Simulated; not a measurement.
**TlS (Pm-3m): relaxations under a series of pressures**

How does TlS (Pm-3m) give way under pressure? A script is to give relaxations under a series of pressures; the system is TlS (Pm-3m).

Computed with an electronic-structure code through its Python package. Level of theory: DFT PBEsol+D4, plane waves, PAW.

**1. Starting point**

Symmetry: Pm-3m, No. 221, cubic system. The conventional cell has a = 3.596 Å, b = 3.596 Å, c = 3.596 Å, α = 90.00°, β = 90.00°, γ = 90.00°. Around Tl (site symmetry m-3m) lie 8 S at 3.11 Å. Around S (site symmetry m-3m) lie 8 Tl at 3.11 Å.

The script holds or builds the structure itself.

**2. The code**

The input, compress.py:

```python
'''Cell of TlS under pressure.'''

import dft as az
import numpy as np
import pandas as pd

def edges_and_angles(cell):
    cell = np.asarray(cell)
    a, b, c = np.linalg.norm(cell, axis=1)
    cosines = cell[1] @ cell[2] / (b * c), cell[0] @ cell[2] / (a * c), cell[0] @ cell[1] / (a * b)
    return (a, b, c, *np.degrees(np.arccos(cosines)))

cell = (
    az.Lattice.of((3.595635, 0.0, 0.0), (0.0, 3.595635, 0.0), (0.0, 0.0, 3.595635))
    .atom('Tl', (0.5, 0.5, 0.5))
    .atom('S', (0.0, 0.0, 0.0))
)

setup = (
    cell.calculation()
    .basis(450)  # plane waves up to this kinetic energy
    .pseudopotentials('paw')
    .kpoints(7)
    .occupations(az.OccupationsMethod.FERMI_DIRAC, width=0.1)
    .functional('pbesol', dispersion='d4')
)

# H = F + PV, with 1 GPa A^3 = 1/160.21766 eV
rows = []
for pressure in [0, 10, 20, 30, 40]:
    out = setup.relax(cell=True, pressure=pressure, force_tolerance=0.005).run(threads=1)
    cell = out.lattice.cell_ang
    n_atoms = len(out.lattice.sites)
    volume = abs(np.linalg.det(cell)) / n_atoms
    enthalpy = out.report['free_energy_ev'] / n_atoms + pressure * volume / 160.21766
    rows.append((pressure, volume, enthalpy, *edges_and_angles(cell)))
    print(f'{pressure} GPa done: {volume:.4f} A^3/atom')

table = pd.DataFrame(rows, columns=['P_GPa', 'V_A3_atom', 'H_eV_atom', 'a', 'b', 'c', 'alpha', 'beta', 'gamma'])
print(table.round(4).to_string(index=False))
p, v = np.array([row[0] for row in rows], float), np.array([row[1] for row in rows])
print('mean bulk modulus between rows (GPa):', np.round(-np.diff(p) / np.diff(np.log(v)), 1))
```

**3. The calls as engine input**

The engine receives this input (first run):

```yaml
crystal:
  lattice:
    - [3.595635, 0.0, 0.0]
    - [0.0, 3.595635, 0.0]
    - [0.0, 0.0, 3.595635]
  atoms:
    - { symbol: Tl, position: [0.5, 0.5, 0.5] }
    - { symbol: S, position: [0.0, 0.0, 0.0] }
basis:
  ecutwfc: 450.0
kpoints:
  mp_grid:
    grid: [7, 7, 7]
hamiltonian:
  xc: pbesol
  dispersion: d4
  pseudopotentials:
    kind: paw
scf:
  occupations:
    method: fermi_dirac
    width: 0.1
relax:
  f_tol: 0.005
  cell:
    p_target: 0.0
```

**4. The run**

Launch:

```console
> python compress.py
```

The log of the run:

```text
0 GPa done: 21.0997 A^3/atom
10 GPa done: 18.7810 A^3/atom
20 GPa done: 17.4229 A^3/atom
30 GPa done: 16.4609 A^3/atom
40 GPa done: 15.7157 A^3/atom
 P_GPa  V_A3_atom  H_eV_atom      a      b      c  alpha  beta  gamma
     0    21.0997 -6090.5564 3.4815 3.4815 3.4815   90.0  90.0   90.0
    10    18.7810 -6089.3203 3.3490 3.3490 3.3490   90.0  90.0   90.0
    20    17.4229 -6088.1935 3.2663 3.2663 3.2663   90.0  90.0   90.0
    30    16.4609 -6087.1377 3.2050 3.2050 3.2050   90.0  90.0   90.0
    40    15.7157 -6086.1343 3.1559 3.1559 3.1559   90.0  90.0   90.0
mean bulk modulus between rows (GPa): [ 85.9 133.2 176.1 215.9]
```

It took 26 s on 1 thread of Arm Neoverse V2, shared host; peak memory 0.42 GiB.

Lines on the test bed's own set-up are left out of the output.

**5. What each run gave**

From the records of these 5 runs:

```
run  pressure asked (GPa)  energy from run 1 (meV/atom)  final volume (Å³/atom)  pressure (GPa)  SCF cycles in all  CPU time (s)
  1                     0                          0.00                   21.10           -0.02                 30           4.5
  2                    10                         63.93                   18.78            9.98                 31             5
  3                    20                        188.00                   17.42           19.97                 31           5.1
  4                    30                        336.55                   16.46           29.99                 32           5.1
  5                    40                        498.51                   15.72           40.02                 33           5.3
```

Energies are free energies F = E - TS of the smeared occupations. 

**6. Path of the relaxation of run 1**

Step by step:

```csv
step,energy from step 1 (eV/cell),largest force component (eV/Å),pressure (GPa),volume (Å³)
1,0.0000,0.0000,-4.77,46.49
2,-0.0701,0.0000,0.82,41.67
3,-0.0713,0.0000,-0.18,42.31
4,-0.0713,0.0000,0.00,42.20
5,-0.0709,0.0000,-0.02,42.20
```

Step 1 is the start. Step 5 repeats the geometry before it on a plane-wave basis chosen anew for that cell, so its energy need not be comparable with the rows above.

«Before» is this run's own start.

|  | before | after | change |
| --- | --- | --- | --- |
| a (Å) | 3.596 | 3.482 | -3.2 % |
| b (Å) | 3.596 | 3.482 | -3.2 % |
| c (Å) | 3.596 | 3.482 | -3.2 % |
| volume (Å³/atom) | 23.24 | 21.10 | -9.2 % |
| shortest distance (Å) | 3.114 | 3.015 | -3.2 % |
| space group (0.01 Å) | Pm-3m | Pm-3m | same |

The run keeps the 48 symmetry operations of the start, so it could not have lowered the symmetry.

**7. The relaxation of run 5, step by step**

The steps of the relaxation:

| step | energy from step 1 (eV/cell) | largest force component (eV/Å) | pressure (GPa) | volume (Å³) |
| --- | --- | --- | --- | --- |
| 1 | 0.0000 | 0.0000 | -4.77 | 46.49 |
| 2 | -0.0467 | 0.0000 | 3.87 | 40.01 |
| 3 | 0.3949 | 0.0000 | 23.17 | 34.17 |
| 4 | 1.2308 | 0.0000 | 49.04 | 30.33 |
| 5 | 0.9252 | 0.0000 | 40.04 | 31.43 |
| 6 | 0.9261 | 0.0000 | 40.02 | 31.43 |

Step 1 is the start. Step 6 repeats the geometry before it on a plane-wave basis chosen anew for that cell, so its energy need not be comparable with the rows above.

«Before» is this run's own start.

|  | before | after | change |
| --- | --- | --- | --- |
| a (Å) | 3.596 | 3.156 | -12.2 % |
| b (Å) | 3.596 | 3.156 | -12.2 % |
| c (Å) | 3.596 | 3.156 | -12.2 % |
| volume (Å³/atom) | 23.24 | 15.72 | -32.4 % |
| shortest distance (Å) | 3.114 | 2.733 | -12.2 % |
| space group (0.01 Å) | Pm-3m | Pm-3m | same |

Forces and stress were held to the start's 48 operations: a distortion of lower symmetry was not tested.

Under a set pressure the enthalpy E + pV is minimised, so E itself may rise.

**8. Results**

| quantity | value |
| --- | --- |
| bulk modulus between neighbouring pressures | 85.9 to 215.9 GPa |
| runs compared | 5 |
| range of energy | 498.51 meV/atom |

The crystal stiffens as it is compressed. The volume falls from 21.10 Å³ an atom at 0 GPa to 15.72 at 40 GPa, by 25.5 %. Between 0 and 10 GPa, -V dP/dV is about 86 GPa, a mean over that step. In run 1, over 3 moves the cell shrank by 9.2 % in volume, and the space group stayed Pm-3m. In run 5, over 4 moves the cell shrank by 32.4 % in volume under the 40 GPa asked, and the space group stayed Pm-3m. Reading the output:
- At a fixed pressure a relaxation lowers the enthalpy F + PV, while F alone can rise.
- The mesh is modest for a metal, so energies can be off by several to tens of meV an atom and pressures by half a GPa or more; differences at equal mesh fare better.
- Spin-orbit coupling, which matters for elements this heavy, is left out.
- The structure comes from a database of computed cells and needn't be a stable or known phase.
- Symmetry holds the cell in this phase, so another phase that may be stable under pressure is not reached.
